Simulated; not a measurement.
# CaO (Lime): under pressure, part 2 of 4

The task, for CaO (Lime): follow cell and modes under pressure.

DFT PBEsol, scalar-relativistic, plane waves, PAW. The steps go on from the part before.

## 3. Phonons at Γ at 5 GPa

input.yaml reads:

```yaml
crystal:
  lattice:
    - [0.0, 2.3522481053, 2.3522481053]
    - [2.3522481053, 0.0, 2.3522481053]
    - [2.3522481053, 2.3522481053, 0.0]
  atoms:
    - { symbol: Ca, position: [0.0, 0.0, 0.0] }
    - { symbol: O, position: [0.5, 0.5, 0.5] }
basis:
  ecutwfc: 420
kpoints:
  mp_grid: { grid: [8, 8, 8] }
hamiltonian:
  xc: pbesol
scf:
  occupations: { method: fixed }
output:
  eigenvalues: true
phonons:
  method: dfpt
  dielectric: true
  rigid_motions: translations
  eigenvectors: true
```

Run with:

```bash
$ dft run input.yaml --threads 1 --pin off --max-ram 2560MiB --backend cpu --events-out ev --progress --plain --runs-dir out
```

Log:

```text
Warning: RAYON_NUM_THREADS=1 ignored (pool sized by the plan → 1); use --threads N
Engine: dft, aarch64-unknown-linux-gnu
Pseudopotentials: kind: paw
Pseudopotential: Ca, paw, valence charge 10, recommended cutoff 420 eV (normal), Ca.paw
Pseudopotential: O, paw, valence charge 6, recommended cutoff 420 eV (normal), O.paw
Functional definition: PBEsol
  exchange = pbesol_x
  correlation = pbesol_c
Crystal: 2 atoms, lattice volume = 26.030 Å³
Basis set: ecut = 420 eV, 531 PW (Γ), exchange–correlation on 48×48×48 points (8 copies of the dense FFT grid, shifted against one another)
Bands: 12, of which v1, the nominal top of the filled ones, is band 8 counted from 1 (7 counted from 0)
Symmetry: 48 space group operations
k-points: 59 of 512 (irreducible under 8 space group operations, time reversal used)
Non-local potential: Ca, projectors of the file, l = 0: 3, l = 1: 2, l = 2: 2
Non-local potential: O, projectors of the file, l = 0: 2, l = 1: 2, l = 2: 1
PAW form: soft (Blöchl's): semilocal exchange-correlation on the pseudo side does not see the compensation charge
PAW frozen core: Ca, regenerated for the run's functional, and the local potential with it (the file was generated under x = pbe(κ = 0.804, μ = 0.2195149727645171), c = pbe(β = 0.06672455060314922))
PAW frozen core: O, regenerated for the run's functional, and the local potential with it (the file was generated under x = pbe(κ = 0.804, μ = 0.2195149727645171), c = pbe(β = 0.06672455060314922))
PAW one-centre angular grid: Ca, 110 points (default); XC on 64 Gauss nodes
PAW one-centre angular grid: O, 110 points (default); XC on 64 Gauss nodes
Initial density: superposition of atomic densities (neutral atoms: chi_scale 0, normalization atom), corrected by the library's trained network
Initial wavefunctions: pseudopotential atomic-orbital guess
Functional: x = pbesol(κ = 0.804, μ = 0.12345679012345678), c = pbesol(β = 0.046)
SCF iter   1: F=—  HF=-2358.102967 eV  |F-HF|=—  |Δ(HF+E_count)|=         —  Δρ=1.51e-2  dr2=5.27e-2  ethr=1.77e-3  ⟨swp⟩=4.9  Hψ=4209  notcnv=0  defer=17
preconditioner: auto → none  [insulator: Δε(μ)=3.301 eV  Ē_g=18.187 eV  n_scr=8 (ndim 8)  ℏωp=27.2 eV  f_vac=0.000  ε∞_Penn≈3.2]
SCF iter   2: F=—  HF=-2358.097038 eV  |F-HF|=—  |Δ(HF+E_count)|=   5.93e-3  Δρ=1.21e-2  dr2=3.20e-2  ethr=3.29e-4  ⟨swp⟩=2.0  Hψ=1529  notcnv=0  defer=102
SCF iter   3: F=—  HF=-2358.089123 eV  |F-HF|=—  |Δ(HF+E_count)|=   7.92e-3  Δρ=1.30e-3  dr2=3.84e-4  ethr=2.00e-4  ⟨swp⟩=2.0  Hψ=1009  notcnv=0  defer=112
SCF iter   4: F=—  HF=-2358.089068 eV  |F-HF|=—  |Δ(HF+E_count)|=   5.49e-5  Δρ=3.32e-4  dr2=8.35e-6  ethr=2.40e-6  ⟨swp⟩=2.1  Hψ=1254  notcnv=0  defer=114
SCF iter   5: F=—  HF=-2358.089073 eV  |F-HF|=—  |Δ(HF+E_count)|=   5.47e-6  Δρ=1.14e-4  dr2=3.15e-6  ethr=5.22e-8  ⟨swp⟩=2.0  Hψ=1163  notcnv=0
SCF iter   6: F=—  HF=-2358.089072 eV  |F-HF|=—  |Δ(HF+E_count)|=   1.10e-6  Δρ=1.52e-5  dr2=5.72e-8  ethr=1.97e-8  ⟨swp⟩=2.7  Hψ=1084  notcnv=0
SCF iter   7: F=—  HF=-2358.089073 eV  |F-HF|=—  |Δ(HF+E_count)|=   3.75e-7  Δρ=1.25e-6  dr2=3.60e-10  ethr=3.58e-10  ⟨swp⟩=3.0  Hψ=1160  notcnv=0
SCF iter   8: F=-2358.089073 eV  HF=-2358.089073 eV  |F-HF|=9.09e-13  |Δ(HF+E_count)|=  8.55e-11  Δρ=7.57e-8  dr2=1.11e-12  ethr=1.00e-12  ⟨swp⟩=6.2  Hψ=3187  notcnv=0
SCF 1 converged in 8 iterations: F = -2358.089073 eV  dr2 = 1.11e-12
DFPT response loops at Γ: preconditioner auto → none (the input reference at scf.mixing.eps_inf says where Resta's filter doesn't serve); β = 0.50; Broyden in place of MSR1
── the response to a field inside a basis, on 8×8×8 k-points: an SCF that follows is theirs, and a resumed run solves both again ──
Bands: 9, of which v1, the nominal top of the filled ones, is band 8 counted from 1 (7 counted from 0)
k-points: 60 of 512 (irreducible under 12 space group operations)
Initial density: handed on by an earlier stage of this run
Initial wavefunctions: pseudopotential atomic-orbital guess (no wavefunctions were taken with the density)
Eigensolver: Dense (60 Hₖ)
SCF iter   1: F=—  HF=-2358.091028 eV  |F-HF|=—  |Δ(HF+E_count)|=         —  Δρ=6.15e-4  dr2=1.47e-5  ethr=1.00e-1
preconditioner: auto → none  [insulator: Δε(μ)=3.730 eV  Ē_g=16.287 eV  n_scr=8 (ndim 8)  ℏωp=27.2 eV  f_vac=0.000  ε∞_Penn≈3.8]
SCF iter   2: F=—  HF=-2358.091036 eV  |F-HF|=—  |Δ(HF+E_count)|=   7.80e-6  Δρ=2.97e-4  dr2=8.39e-6  ethr=9.17e-8
SCF iter   3: F=—  HF=-2358.091039 eV  |F-HF|=—  |Δ(HF+E_count)|=   2.76e-6  Δρ=1.96e-4  dr2=4.72e-6  ethr=5.24e-8
SCF iter   4: F=-2358.091039 eV  HF=-2358.091039 eV  |F-HF|=1.40e-8  |Δ(HF+E_count)|=   3.54e-7  Δρ=1.68e-5  dr2=2.00e-8  ethr=2.95e-8
SCF 1 converged in 4 iterations: F = -2358.091039 eV  dr2 = 2.00e-8
DFPT response loops at Γ: mixed as the last ones told, above
SCF converged after 8 iterations
Free energy (F): -2358.089073 eV
Harris-Foulkes:  -2358.089073 eV  (|F-HF|=9.09e-13)
Internal energy: -2358.089073 eV  (E = F + TS)
E sigma→0 (E₀):  -2358.089073 eV
Fermi energy:    8.271087 eV
--- Per-component energies (eV) ---
  E_band       = -88.567239
  E_kinetic    = 457.086488
  E_local      = -856.237373  (includes V_loc(G=0)·N_el)
  E_nonlocal   = 113.042415
  E_hartree    = 282.623076
  E_xc         = -211.148663
  E_vxc        = -267.143485  (∫ρ·V_xc dr)
  E_paw        = -989.206847  (= ΣΔE_a)
  E_vpaw       = -100.563896  (= ΣTr[D̂ρ^β])
  E_aug_tail   = 0.002431  (compensation charges beyond the density's cutoff)
  E_ewald      = -1154.404681
  E_core_change = 0.154082  (= ΣΔE_core)
  E_smearing   = -0.000000  (= −TS)
  E_closure    = 0.000000  (closes the sum)
  Σ components = -2358.089073   (vs F -2358.089073, Δ=0.00e0)
--- Band table (eV; the first three rows and the last of 59) ---
  k-point 0: bands = ["-28.8625", "-9.6537", "-9.6537", "-9.6537", "-7.2812", "8.2711", "8.2711", "8.2711", "13.3883", "14.6265", "14.6265", "14.6265"]
  k-point 1: bands = ["-28.8420", "-9.9603", "-9.6632", "-9.6632", "-6.9693", "7.7042", "8.0334", "8.0334", "14.0879", "14.5843", "14.9167", "14.9167"]
  k-point 2: bands = ["-28.7922", "-10.5221", "-9.6860", "-9.6860", "-6.3922", "6.6319", "7.5292", "7.5292", "14.6635", "15.5869", "15.6819", "15.6819"]
  k-point 58: bands = ["-28.6775", "-10.2483", "-10.1889", "-10.1889", "-6.5005", "6.8690", "7.2026", "7.2026", "14.7293", "14.7293", "17.1394", "18.3178"]
--- Phonons (Γ-DFPT): 2 representative perturbations + reference, on 59 of 512 k-points (Σ response iterations 7) ---
  k mesh reduced under 8 symmetry operations, with k and −k counted as one. Each operation leaves every solved perturbation unchanged. A smaller set is not considered because the run solves the response to a homogeneous field
  ASR residual: 6.095e-5 → 0.000e0 eV/Å²; symmetrization residual: 3.972e-7 eV/Å²
  ASR residual per site (eV/Å²): 3.69e-5 6.09e-5
  Γ frequencies (cm⁻¹): 0.00 0.00 0.00 301.50 301.50 301.50
  ε∞ (high-frequency dielectric tensor):
        3.878929     0.000000    -0.000000
        0.000000     3.878929     0.000000
       -0.000000     0.000000     3.878929
  ε⁰ (static dielectric tensor: ions relaxed, cell fixed):
       14.139803     0.000000    -0.000000
        0.000000    14.139803     0.000000
       -0.000000     0.000000    14.139803
  ε⁰ − ε∞ (ionic part):
       10.260874     0.000000    -0.000000
        0.000000    10.260874     0.000000
       -0.000000     0.000000    10.260874
  softest optical mode at Γ: 301.50 cm⁻¹; the repairs (sum rule, projections) moved no ω² at Γ by more than (1.04 cm⁻¹)²
  Born effective charges Z* (e; rows j = field, columns β = displacement):
    site 0:
         2.37528    0.00000    0.00000
         0.00000    2.37528    0.00000
        -0.00000   -0.00000    2.37528
    site 1:
        -2.37528   -0.00000   -0.00000
        -0.00000   -2.37528   -0.00000
         0.00000    0.00000   -2.37528
  Z* charge neutrality: 1.308e-3 e pre-enforcement
  solved inside a basis spanned on kpoints, on 8×8×8 k-points, its susceptibility summed on 12×12×12: ε∞ is read to err by 9.4e-3, Z* by 1.2e-2 e (field_mesh: kpoints solves on kpoints); Z* is corrected for what the basis lacks
  optical modes at Γ without the LO–TO term, one row a degenerate level:
      ω (cm⁻¹)  modes    IR ((D/Å)²/amu)
        301.50      3            34.1507
  optical modes at Γ + LO–TO along q̂ = [1.0000, 0.0000, 0.0000]:
      ω (cm⁻¹)  modes    IR ((D/Å)²/amu)
        301.50      2            22.7671
        575.64      1            11.3836
  optical modes at Γ + LO–TO along q̂ = [0.0000, 1.0000, 0.0000]:
      ω (cm⁻¹)  modes    IR ((D/Å)²/amu)
        301.50      2            22.7671
        575.64      1            11.3836
  optical modes at Γ + LO–TO along q̂ = [0.0000, 0.0000, 1.0000]:
      ω (cm⁻¹)  modes    IR ((D/Å)²/amu)
        301.50      2            22.7671
        575.64      1            11.3836
```

It took 40 s on 1 thread of Arm Neoverse N1, shared host; peak memory 0.38 GiB.

The optical modes at Γ, the three translations left out and without the macroscopic field of LO modes (i: imaginary):

```tsv
cm⁻¹	THz	modes	IR intensity ((D/Å)²/amu)
302	9.04	3	34.15
```

Diagonal Born charges in e, distinct sites:

```tsv
atom	Z*xx	Z*yy	Z*zz	mean
Ca1	2.38	2.38	2.38	2.38
O2	-2.38	-2.38	-2.38	-2.38
```

Each polar mode adds Δε = (4.92064×10⁷/V)·S/ν² along x (S its oscillator strength in e²/amu, ν in cm⁻¹, V = 26.03 Å³):

```tsv
ν (cm⁻¹)	S_xx	Δε
301.5	0.4934	10.26
```

The sum is 10.26; with ε∞,xx = 3.88 that makes 14.14, and the run's static tensor has 14.14.

For a wave vector along x the longitudinal modes lie at 576 cm⁻¹. The Lyddane–Sachs–Teller product Π(ν_LO/ν_TO)² = 3.65 matches ε0/ε∞ = 3.65.

[end of part 2 of 4]
